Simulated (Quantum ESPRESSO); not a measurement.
# InPt (R-3m) in Quantum ESPRESSO: reference runs, part 2 of 2

Quantum ESPRESSO 7.5. Earlier steps stand in the parts before.

### Step 10. Equation of state, PBEsol

This step only gathers the single runs of the series.

Results:

```
Equilibrium volume                        : 17.79 Å³/atom
Bulk modulus at fixed shape and positions : 155 GPa
Pressure derivative of the bulk modulus   : 5.4
```

Energy against volume, from the lowest point:
```
volume (Å³/atom)  energy (meV/atom)
          17.648               0.00
          18.023               0.79
          18.399               8.67
          18.774              22.72
          19.150              42.16
          19.525              66.30
          19.901              94.49
```

Caveat: the cell was scaled at fixed shape and fractional positions, which overstates the stiffness of a crystal with free parameters, most of all of layers and chains. The run has no spin-orbit coupling, so splittings on Pt are missing.

### Step 11. Single point, PBEsol (atoms moved at random, drawn with an rms of 0.05 Å)

File pw.in:

```
&CONTROL
  calculation = 'scf'
  prefix = 'pwscf'
  outdir = './tmp'
  pseudo_dir = './pseudo'
  tprnfor = .true.
  tstress = .true.
  disk_io = 'nowf'
/
&SYSTEM
  ibrav = 0
  nat = 2
  ntyp = 2
  ecutwfc = 56
  ecutrho = 448
  nbnd = 22
  occupations = 'smearing'
  smearing = 'fd'
  degauss = 0.00367493
/
&ELECTRONS
  conv_thr = 4d-10
  electron_maxstep = 120
  mixing_beta = 0.5
/
ATOMIC_SPECIES
Pt   195.0840 pt_pbesol_v1.4.uspp.F.UPF
In   114.8180 in_pbesol_v1.4.uspp.F.UPF
CELL_PARAMETERS angstrom
   1.5824430615    0.9136239275    4.3286344515
  -1.5824430615    0.9136239275    4.3286344515
   0.0000000000   -1.8272478551    4.3286344515
ATOMIC_POSITIONS crystal
Pt    -0.0301390000    0.0213810000    0.0076290000
In     0.4772550000    0.5199820000    0.5063540000
K_POINTS automatic
10 10 10 0 0 0
```

Potentials or basis: GBRV 1.5 PBEsol.

Run with:

```console
OMP_NUM_THREADS=1 mpirun -n 2 pw.x -nk 2 -in pw.in > pw.out
```

pw.out:

```text
This program is part of the open-source Quantum ESPRESSO suite
     for quantum simulation of materials; please cite
         "P. Giannozzi et al., J. Phys.:Condens. Matter 21 395502 (2009);
         "P. Giannozzi et al., J. Phys.:Condens. Matter 29 465901 (2017);
         "P. Giannozzi et al., J. Chem. Phys. 152 154105 (2020);
     in publications or presentations arising from this work. More details at

     K-points division:     npool     =       2
     Subspace diagonalization in iterative solution of the eigenvalue problem:
     a serial algorithm will be used

     G-vector sticks info
     --------------------
     sticks:   dense  smooth     PW     G-vecs:    dense   smooth      PW
     Sum        1785     893    295                40465    14415    2717

     Using Slab Decomposition

     bravais-lattice index     =            0
     lattice parameter (alat)  =       8.8789  a.u.
     unit-cell volume          =     253.3928 (a.u.)^3
     number of atoms/cell      =            2
     number of atomic types    =            2
     number of electrons       =        29.00
     number of Kohn-Sham states=           22
     kinetic-energy cutoff     =      56.0000  Ry
     charge density cutoff     =     448.0000  Ry
     scf convergence threshold =      4.0E-10
     mixing beta               =       0.5000
     number of iterations used =            8  plain     mixing
     Exchange-correlation= SLA  PW   PSX  PSC
                           (   1   4  10   8   0   0   0)

     celldm(1)=   8.878880  celldm(2)=   0.000000  celldm(3)=   0.000000
     celldm(4)=   0.000000  celldm(5)=   0.000000  celldm(6)=   0.000000

     crystal axes: (cart. coord. in units of alat)
               a(1) = (   0.336797   0.194450   0.921280 )
               a(2) = (  -0.336797   0.194450   0.921280 )
               a(3) = (   0.000000  -0.388900   0.921280 )

     reciprocal axes: (cart. coord. in units 2 pi/alat)
               b(1) = (  1.484572  0.857118  0.361815 )
               b(2) = ( -1.484572  0.857118  0.361815 )
               b(3) = (  0.000000 -1.714236  0.361815 )

     PseudoPot. # 1 for Pt read from file:
     pt_pbesol_v1.4.uspp.F.UPF
     Pseudo is Ultrasoft + core correction, Zval = 16.0
     Generated by new atomic code, or converted to UPF format
     Using radial grid of  985 points,  6 beta functions with:
                l(1) =   0
                l(2) =   0
                l(3) =   1
                l(4) =   1
                l(5) =   2
                l(6) =   2
     Q(r) pseudized with  8 coefficients,  rinner =    1.300   1.300   1.300
                                                       1.300   1.300

     PseudoPot. # 2 for In read from file:
     in_pbesol_v1.4.uspp.F.UPF
     Pseudo is Ultrasoft + core correction, Zval = 13.0
     Generated by new atomic code, or converted to UPF format
     Using radial grid of  889 points,  6 beta functions with:
                l(1) =   0
                l(2) =   0
                l(3) =   1
                l(4) =   1
                l(5) =   2
                l(6) =   2
     Q(r) pseudized with  6 coefficients,  rinner =    1.400   1.400   1.400
                                                       1.400   1.400

     atomic species   valence    mass     pseudopotential
     Pt               16.00   195.08400     Pt( 1.00)
     In               13.00   114.81800     In( 1.00)

     No symmetry found

   Cartesian axes

     site n.     atom                  positions (alat units)
         1        Pt     tau(   1) = (  -0.0173518  -0.0046699  -0.0010401  )
         2        In     tau(   2) = (  -0.0143903  -0.0030083   1.3852282  )

     number of k points=   504  Fermi-Dirac smearing, width (Ry)=  0.0037

     Number of k-points >= 100: set verbosity='high' to print them.

     Dense  grid:    40465 G-vectors     FFT dimensions: (  60,  60,  60)

     Smooth grid:    14415 G-vectors     FFT dimensions: (  45,  45,  45)

     Initial potential from superposition of free atoms

     starting charge      27.0000, renormalised to      29.0000

     negative rho (up, down):  1.957E-01 0.000E+00
     Starting wfcs are   21 randomized atomic wfcs +    1 random wfcs

     Self-consistent Calculation

     iteration #  1     ecut=    56.00 Ry     beta= 0.50
     Davidson diagonalization with overlap
     ethr =  1.00E-02,  avg # of iterations =  5.1

     negative rho (up, down):  1.696E-01 0.000E+00

     total energy              =    -340.94856267 Ry
     estimated scf accuracy    <       7.10187650 Ry

     iteration #  2     ecut=    56.00 Ry     beta= 0.50
     Davidson diagonalization with overlap
     ethr =  1.00E-02,  avg # of iterations =  2.0

     negative rho (up, down):  1.753E-01 0.000E+00

     total energy              =    -343.22442977 Ry
     estimated scf accuracy    <       4.13443744 Ry

     iteration #  3     ecut=    56.00 Ry     beta= 0.50
     Davidson diagonalization with overlap
     ethr =  1.00E-02,  avg # of iterations =  1.8

     negative rho (up, down):  1.749E-01 0.000E+00

     total energy              =    -343.76359723 Ry
     estimated scf accuracy    <       0.06769663 Ry

     iteration #  4     ecut=    56.00 Ry     beta= 0.50
     Davidson diagonalization with overlap
     ethr =  2.33E-04,  avg # of iterations =  2.7

     negative rho (up, down):  1.744E-01 0.000E+00

     total energy              =    -343.77772866 Ry
     estimated scf accuracy    <       0.00418409 Ry

     iteration #  5     ecut=    56.00 Ry     beta= 0.50
     Davidson diagonalization with overlap
     ethr =  1.44E-05,  avg # of iterations =  6.5

     negative rho (up, down):  1.748E-01 0.000E+00

     total energy              =    -343.77834429 Ry
     estimated scf accuracy    <       0.00097039 Ry

     iteration #  6     ecut=    56.00 Ry     beta= 0.50
     Davidson diagonalization with overlap
     ethr =  3.35E-06,  avg # of iterations =  3.3

     negative rho (up, down):  1.747E-01 0.000E+00

     total energy              =    -343.77859663 Ry
     estimated scf accuracy    <       0.00032913 Ry

     iteration #  7     ecut=    56.00 Ry     beta= 0.50
     Davidson diagonalization with overlap
     ethr =  1.13E-06,  avg # of iterations =  1.8

     negative rho (up, down):  1.748E-01 0.000E+00

     total energy              =    -343.77866131 Ry
     estimated scf accuracy    <       0.00000485 Ry

     iteration #  8     ecut=    56.00 Ry     beta= 0.50
     Davidson diagonalization with overlap
     ethr =  1.67E-08,  avg # of iterations =  2.4

     negative rho (up, down):  1.748E-01 0.000E+00

     total energy              =    -343.77866175 Ry
     estimated scf accuracy    <       0.00000056 Ry

     iteration #  9     ecut=    56.00 Ry     beta= 0.50
     Davidson diagonalization with overlap
     ethr =  1.93E-09,  avg # of iterations =  2.2

     negative rho (up, down):  1.748E-01 0.000E+00

     total energy              =    -343.77866190 Ry
     estimated scf accuracy    <       0.00000008 Ry

     iteration # 10     ecut=    56.00 Ry     beta= 0.50
     Davidson diagonalization with overlap
     ethr =  2.86E-10,  avg # of iterations =  2.0

     negative rho (up, down):  1.748E-01 0.000E+00

     total energy              =    -343.77866193 Ry
     estimated scf accuracy    <          9.4E-09 Ry

     iteration # 11     ecut=    56.00 Ry     beta= 0.50
     Davidson diagonalization with overlap
     ethr =  3.23E-11,  avg # of iterations =  2.2

     negative rho (up, down):  1.748E-01 0.000E+00

     End of self-consistent calculation

     Number of k-points >= 100: set verbosity='high' to print the bands.

     the Fermi energy is    16.1400 ev

!    total energy              =    -343.77866193 Ry
     estimated scf accuracy    <          1.6E-10 Ry
     smearing contrib. (-TS)   =      -0.00054924 Ry
     internal energy E=F+TS    =    -343.77811268 Ry

     The total energy is F=E-TS. E is the sum of the following terms:
     one-electron contribution =     -64.33953002 Ry
     hartree contribution      =      56.93877381 Ry
     xc contribution           =     -94.12156966 Ry
     ewald contribution        =    -242.25578681 Ry

     convergence has been achieved in  11 iterations

     negative rho (up, down):  1.748E-01 0.000E+00

     Forces acting on atoms (cartesian axes, Ry/au):

     atom    1 type  1   force =     0.00116680    0.00065454    0.00548570
     atom    2 type  2   force =    -0.00116680   -0.00065454   -0.00548570

     Total force =     0.007985     Total SCF correction =     0.000008

     Computing stress (Cartesian axis) and pressure

     negative rho (up, down):  1.748E-01 0.000E+00
          total   stress  (Ry/bohr**3)                   (kbar)     P=      -74.14
  -0.00049248  -0.00000107   0.00000134          -72.45       -0.16        0.20
  -0.00000107  -0.00049128   0.00000073           -0.16      -72.27        0.11
   0.00000134   0.00000073  -0.00052818            0.20        0.11      -77.70

=------------------------------------------------------------------------------=
   JOB DONE.
=------------------------------------------------------------------------------=
```

Hardware: 2 MPI ranks of Arm Neoverse V2, shared host.

What came out:

* Free energy: -4677.3470 eV
* Pressure: -7.4 GPa
* Largest force: 0.145 eV/Å
* Band gap on the k mesh: none (metal or under the smearing width)

Forces in eV/Å, atoms in the order of the input:
```
Pt   0.030  0.017  0.141
In  -0.030 -0.017 -0.141
```

Stress tensor (GPa, compression positive):
```
-7.24 -0.02  0.02
-0.02 -7.23  0.01
 0.02  0.01 -7.77
```

### Step 12. Overview

```tsv
task	cell	gap on the mesh (eV)	pressure (GPa)
single point	as given	none	-7.5
equation of state	as given	-	-
single point	atoms moved at random, drawn with an rms of 0.05 Å	none	-7.4
```

Alike in all rows: level PBEsol; potentials or basis GBRV 1.5 PBEsol; no spin polarisation; k mesh 10 × 10 × 10; cutoff (eV) 762; smearing fermi-dirac 0.05 eV.

Caveats: the cell was scaled at fixed shape and fractional positions, which overstates the stiffness of a crystal with free parameters, most of all of layers and chains (some runs).

Total energies depend on the potentials used, so only differences within one code and one set of settings carry meaning.
